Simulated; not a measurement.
**NaAl3W3: what a guessed cell relaxes into**

Aim: relax a guessed structure of NaAl3W3 and see where it ends.

Program: an electronic-structure code. Level of theory: DFT PBE, scalar-relativistic, plane waves, PAW. These are calculated values, not measurements.

### Step 1. The system as given

Symmetry: Pm-3m, No. 221, cubic system. The conventional cell has a = 4.998 Å, b = 4.998 Å, c = 4.998 Å, α = 90.00°, β = 90.00°, γ = 90.00°. Na (site symmetry m-3m) is surrounded by 6 Al at 2.50 Å. Al (site symmetry 4/mmm) is surrounded by 2 Na at 2.50 Å and 4 W at 2.50 Å. W (site symmetry 4/mmm) is surrounded by 4 Al at 2.50 Å.

As a file:

```xyz
7
Lattice="4.9977 0.0000 0.0000 0.0000 4.9977 0.0000 0.0000 0.0000 4.9977" Properties=species:S:1:pos:R:3 pbc="T T T"
Na    0.0000    0.0000    0.0000
Al    2.4988    0.0000    0.0000
Al    0.0000    2.4988    0.0000
Al    0.0000    0.0000    2.4988
W     2.4988    0.0000    2.4988
W     2.4988    2.4988    0.0000
W     0.0000    2.4988    2.4988
```

The cell is invented: species swapped into a database cell of Ca3AsCl3 (Pm-3m, No. 221), with Al on the Ca sites, Na on the As sites and W on the Cl sites. Its size is a rough estimate.

### Step 2. A first look at the guess

The input, input.yaml:

```yaml
crystal:
  lattice:
    - [4.99769013, 0.0, 0.0]
    - [0.0, 4.99769013, 0.0]
    - [0.0, 0.0, 4.99769013]
  atoms:
    - { symbol: Na, position: [0.0, 0.0, 0.0] }
    - { symbol: Al, position: [0.5, 0.0, 0.0] }
    - { symbol: Al, position: [0.0, 0.5, 0.0] }
    - { symbol: Al, position: [0.0, 0.0, 0.5] }
    - { symbol: W, position: [0.5, 0.0, 0.5] }
    - { symbol: W, position: [0.5, 0.5, 0.0] }
    - { symbol: W, position: [0.0, 0.5, 0.5] }
basis:
  ecutwfc: 420
kpoints:
  mp_grid: { grid: [4, 4, 4] }
hamiltonian:
  xc: pbe
scf:
  occupations: { method: gaussian, width: 0.1 }
  lower_state_search: "off"
output:
  forces: true
  stress: true
  eigenvalues: true
```

The run is started by

```sh
dft run input.yaml --threads 1 --pin off --max-ram 2048MiB --backend cpu --events-out ev --progress --plain --runs-dir out
```

The log of the run, shortened:

```text
Warning: RAYON_NUM_THREADS=1 ignored (pool sized by the plan → 1); use --threads N
[...]
Pseudopotentials: kind: paw
Pseudopotential: Na, paw, valence charge 9, recommended cutoff 420 eV (normal), Na.paw
Pseudopotential: Al, paw, valence charge 3, recommended cutoff 420 eV (normal), Al.paw
Pseudopotential: W, paw, valence charge 14, recommended cutoff 420 eV (normal), W.paw
Functional definition: PBE
[...]
Crystal: 7 atoms, lattice volume = 124.827 Å³
Basis set: ecut = 420 eV, 2469 PW (Γ), exchange–correlation on 72×72×72 points (8 copies of the dense FFT grid, shifted against one another)
Bands: 37, of which v1, the nominal top of the filled ones, is band 30 counted from 1 (29 counted from 0)
Symmetry: 48 space group operations
Space group: Pm-3m (ITA 221), of the structure as read, at distance tolerance 5.0e-5 Å
k-points: 10 of 64
[...]
SCF iter   1: F=—  HF=-34243.118789 eV  |F-HF|=—  |Δ(HF+E_count)|=         —  Δρ=5.46e-3  dr2=5.11e-2  ethr=1.77e-3  ⟨swp⟩=5.7  Hψ=1519  notcnv=0
[...]
SCF iter   7: F=-34243.106359 eV  HF=-34243.106359 eV  |F-HF|=1.07e-8  |Δ(HF+E_count)|=   1.30e-7  Δρ=5.53e-6  dr2=2.76e-8  ethr=1.67e-10  ⟨swp⟩=3.5  Hψ=1510  notcnv=0
[...]
SCF converged after 7 iterations
Free energy (F): -34243.106359 eV
[...]
E sigma→0 (E₀):  -34243.091033 eV
Entropy (-TS):   -0.030652 eV (-4.379 meV/atom)
Fermi energy:    11.538213 eV
[...]
--- Forces (eV/Å), atoms counted from 1 ---
  atom   1  Na    -0.00000000     0.00000000    -0.00000000
  atom   2  Al    -0.00000000     0.00000000     0.00000000
  atom   3  Al     0.00000000     0.00000000     0.00000000
  atom   4  Al     0.00000000     0.00000000     0.00000000
  atom   5  W      0.00000000    -0.00000000     0.00000000
  atom   6  W      0.00000000     0.00000000     0.00000000
  atom   7  W      0.00000000     0.00000000     0.00000000
[...]
--- Stress (GPa, compression-positive) ---
        4.848078       0.000000       0.000000
        0.000000       4.848078      -0.000000
        0.000000       0.000000       4.848078
  P = ⅓ Tr σ = 4.8481 GPa (48.481 kbar)
--- Band table (eV; the first three rows and the last of 10) ---
[...]
```

Run time: 1.5 s. Hardware: 1 thread of Intel Xeon 6975P-C (Granite Rapids), shared host; peak memory 0.42 GiB.

From the probe: pressure 4.8 GPa, largest force 0.00 eV/Å, gap on this mesh none (metal). A guess like this is first relaxed loosely on the coarse mesh.

### Step 3. A loose first relaxation

input.yaml, as its differences from that of step 2:

```diff
@@ -26 +26,6 @@
   eigenvalues: true
+relax:
+  adjacent_minimum: "off"
+  f_tol: 0.04
+  max_steps: 70
+  cell: { stress_tol: 0.4 }
```

The run is started by

```sh
dft run input.yaml --threads 1 --pin off --max-ram 2048MiB --backend cpu --events-out ev --progress --plain --runs-dir out
```

The log of the run, shortened:

```text
Warning: RAYON_NUM_THREADS=1 ignored (pool sized by the plan → 1); use --threads N
[...]
[... 5 set-up lines as earlier in the session ...]
[...]
Crystal: 7 atoms, lattice volume = 124.827 Å³
Basis set: ecut = 420 eV, 2469 PW (Γ), exchange–correlation on 72×72×72 points (8 copies of the dense FFT grid, shifted against one another)
Bands: 37, of which v1, the nominal top of the filled ones, is band 30 counted from 1 (29 counted from 0)
[... 2 set-up lines as earlier in the session ...]
k-points: 10 of 64
[...]
  P = ⅓ Tr σ = -0.3405 GPa (-3.405 kbar)
--- Band table (eV; the first three rows and the last of 10) ---
[...]
--- Relaxed structure (2 steps of the walk, 2 accepted, 1 SCFs on fresh bases) ---
  F+E_penalty+E_count = -34243.18446691 eV   max|allowed force component| = 1.534e-29 eV/Å   (the final SCF, on the basis selected at the relaxed cell)
  cell:  # Å, volume = 130.6375 Å³
    - [5.07406455819232, 2.5679065925163148e-34, 2.5679065925163148e-34]
    - [2.5679065925163148e-34, 5.07406455819232, 0.0]
    - [2.5679065925163148e-34, 0.0, 5.07406455819232]
  atoms:
    - { symbol: Na, position: [-2.0150367788713184e-46, 2.503475226758723e-47, 4.255907885489829e-47] }
    - { symbol: Al, position: [0.5, -1.586018578968709e-47, 7.505123305938885e-48] }
    - { symbol: Al, position: [-1.2410715654842101e-46, 0.5, 7.51042568027617e-48] }
    - { symbol: Al, position: [-1.147952442984598e-46, 1.3351867876046522e-47, 0.5] }
    - { symbol: W, position: [0.5, -3.3382831229051524e-47, 0.5] }
    - { symbol: W, position: [0.5, 0.5, -3.922014935589288e-47] }
    - { symbol: W, position: [8.77735930794277e-48, 0.5, 0.5] }
```

Run time: 5.6 s. Hardware: 1 thread of Intel Xeon 6975P-C (Granite Rapids), shared host; peak memory 0.42 GiB.

Step by step:

| step | E - E(step 1) (eV/cell) | largest force component (eV/Å) | pressure (GPa) | volume (Å³) |
| --- | --- | --- | --- | --- |
| 1 | 0.0000 | 0.0000 | 4.85 | 124.83 |
| 2 | -0.0763 | 0.0000 | -0.35 | 130.64 |
| 3 | -0.0781 | 0.0000 | -0.34 | 130.64 |

Step 1 is the start. Step 3 repeats the geometry before it on a plane-wave basis chosen anew for that cell, so its energy is not comparable with the rows above.

|  | before | after | change |
| --- | --- | --- | --- |
| a (Å) | 4.998 | 5.074 | +1.5 % |
| b (Å) | 4.998 | 5.074 | +1.5 % |
| c (Å) | 4.998 | 5.074 | +1.5 % |
| volume (Å³/atom) | 17.83 | 18.66 | +4.7 % |
| shortest distance (Å) | 2.499 | 2.537 | +1.5 % |
| space group (0.01 Å) | Pm-3m | Pm-3m | same |

Forces and stress were held to the start's 48 operations: a distortion of lower symmetry was not tested.

### Step 4. Relaxation on the converged mesh

The end of the coarse run is made exact in the group found at a tolerance of 0.06 Å and reduced to its primitive cell.

The input, input.yaml:

```yaml
crystal:
  lattice:
    - [5.0740645582, 0.0, 0.0]
    - [0.0, 5.0740645582, 0.0]
    - [0.0, 0.0, 5.0740645582]
  atoms:
    - { symbol: Na, position: [0.0, 0.0, 0.0] }
    - { symbol: Al, position: [0.5, 0.0, 0.0] }
    - { symbol: Al, position: [0.0, 0.5, 0.0] }
    - { symbol: Al, position: [0.0, 0.0, 0.5] }
    - { symbol: W, position: [0.5, 0.0, 0.5] }
    - { symbol: W, position: [0.5, 0.5, 0.0] }
    - { symbol: W, position: [0.0, 0.5, 0.5] }
basis:
  ecutwfc: 420
kpoints:
  mp_grid: { grid: [8, 8, 8] }
hamiltonian:
  xc: pbe
scf:
  occupations: { method: gaussian, width: 0.1 }
output:
  forces: true
  stress: true
  eigenvalues: true
relax:
  adjacent_minimum: "off"
  f_tol: 0.01
  max_steps: 80
  cell: { stress_tol: 0.05 }
```

The run is started by

```sh
dft run input.yaml --threads 1 --pin off --max-ram 2048MiB --backend cpu --events-out ev --progress --plain --runs-dir out
```

The log of the run, shortened:

```text
Warning: RAYON_NUM_THREADS=1 ignored (pool sized by the plan → 1); use --threads N
[...]
[... 5 set-up lines as earlier in the session ...]
[...]
Crystal: 7 atoms, lattice volume = 130.638 Å³
Basis set: ecut = 420 eV, 2517 PW (Γ), exchange–correlation on 72×72×72 points (8 copies of the dense FFT grid, shifted against one another)
Bands: 37, of which v1, the nominal top of the filled ones, is band 30 counted from 1 (29 counted from 0)
[... 1 set-up line as earlier in the session ...]
Space group: Pm-3m (ITA 221), of the structure as read, at distance tolerance 5.1e-5 Å
k-points: 35 of 512
[...]
        0.000000       0.000000       0.027985
  P = ⅓ Tr σ = 0.0280 GPa (0.280 kbar)
--- Band table (eV; the first three rows and the last of 35) ---
[...]
--- Relaxed structure (2 steps of the walk, 2 accepted, 1 SCFs on fresh bases) ---
  F+E_penalty+E_count = -34243.11649937 eV   max|allowed force component| = 9.208e-30 eV/Å   (the final SCF, on the basis selected at the relaxed cell)
  cell:  # Å, volume = 130.3863 Å³
    - [5.070809989742275, 8.024708101613481e-36, 0.0]
    - [8.024708101613481e-36, 5.070809989742275, 0.0]
    - [0.0, 0.0, 5.070809989742275]
  atoms:
    - { symbol: Na, position: [-1.6315331083266946e-46, 2.5479862145152413e-47, 9.452206924814601e-48] }
    - { symbol: Al, position: [0.5, -2.6301842273045394e-47, 1.8082482812688805e-47] }
    - { symbol: Al, position: [-1.1568677837706993e-46, 0.5, 1.5205724183397405e-47] }
    - { symbol: Al, position: [-1.1137165550542424e-46, 8.219310369404003e-48, 0.5] }
    - { symbol: W, position: [0.5, -4.9315849857088625e-47, 0.5] }
    - { symbol: W, position: [0.5, 0.5, -5.383648291959622e-47] }
    - { symbol: W, position: [-1.9767450405032556e-46, 0.5, 0.5] }
```

Wall time 15 s (1 thread of Intel Xeon 6975P-C (Granite Rapids), shared host); peak memory 0.51 GiB.

The steps of the relaxation:

| step | E - E(step 1) (eV/cell) | largest force component (eV/Å) | pressure (GPa) | volume (Å³) |
| --- | --- | --- | --- | --- |
| 1 | 0.0000 | 0.0000 | -0.17 | 130.64 |
| 2 | -0.0002 | 0.0000 | 0.03 | 130.39 |
| 3 | -0.0001 | 0.0000 | 0.03 | 130.39 |

Step 1 is the start. Step 3 repeats the geometry before it on a plane-wave basis chosen anew for that cell, so its energy is not comparable with the rows above.

|  | before | after | change |
| --- | --- | --- | --- |
| a (Å) | 5.074 | 5.071 | -0.1 % |
| b (Å) | 5.074 | 5.071 | -0.1 % |
| c (Å) | 5.074 | 5.071 | -0.1 % |
| volume (Å³/atom) | 18.66 | 18.63 | -0.2 % |
| shortest distance (Å) | 2.537 | 2.535 | -0.1 % |
| space group (0.01 Å) | Pm-3m | Pm-3m | same |

Forces and stress were held to the start's 48 operations: a distortion of lower symmetry was not tested.

### Step 5. Summary of results

| quantity | value |
| --- | --- |
| symmetry at the end (tolerance 0.05 Å) | space group Pm-3m (No. 221) |
| conventional cell | a = 5.071 Å, b = 5.071 Å, c = 5.071 Å, α = 90.00°, β = 90.00°, γ = 90.00° |
| volume | 18.63 Å³/atom |
| energy over the elements | +1.47 eV/atom |
| gap on the mesh | none (metal) |

The space group Pm-3m (No. 221) is kept, and the volume per atom grows by 4.5 %. The formation energy is positive, so the separate elements lie lower. Symmetry constrained the relaxation, so the end can be a saddle point. Spin-orbit coupling is left out, which matters for the bands of W.
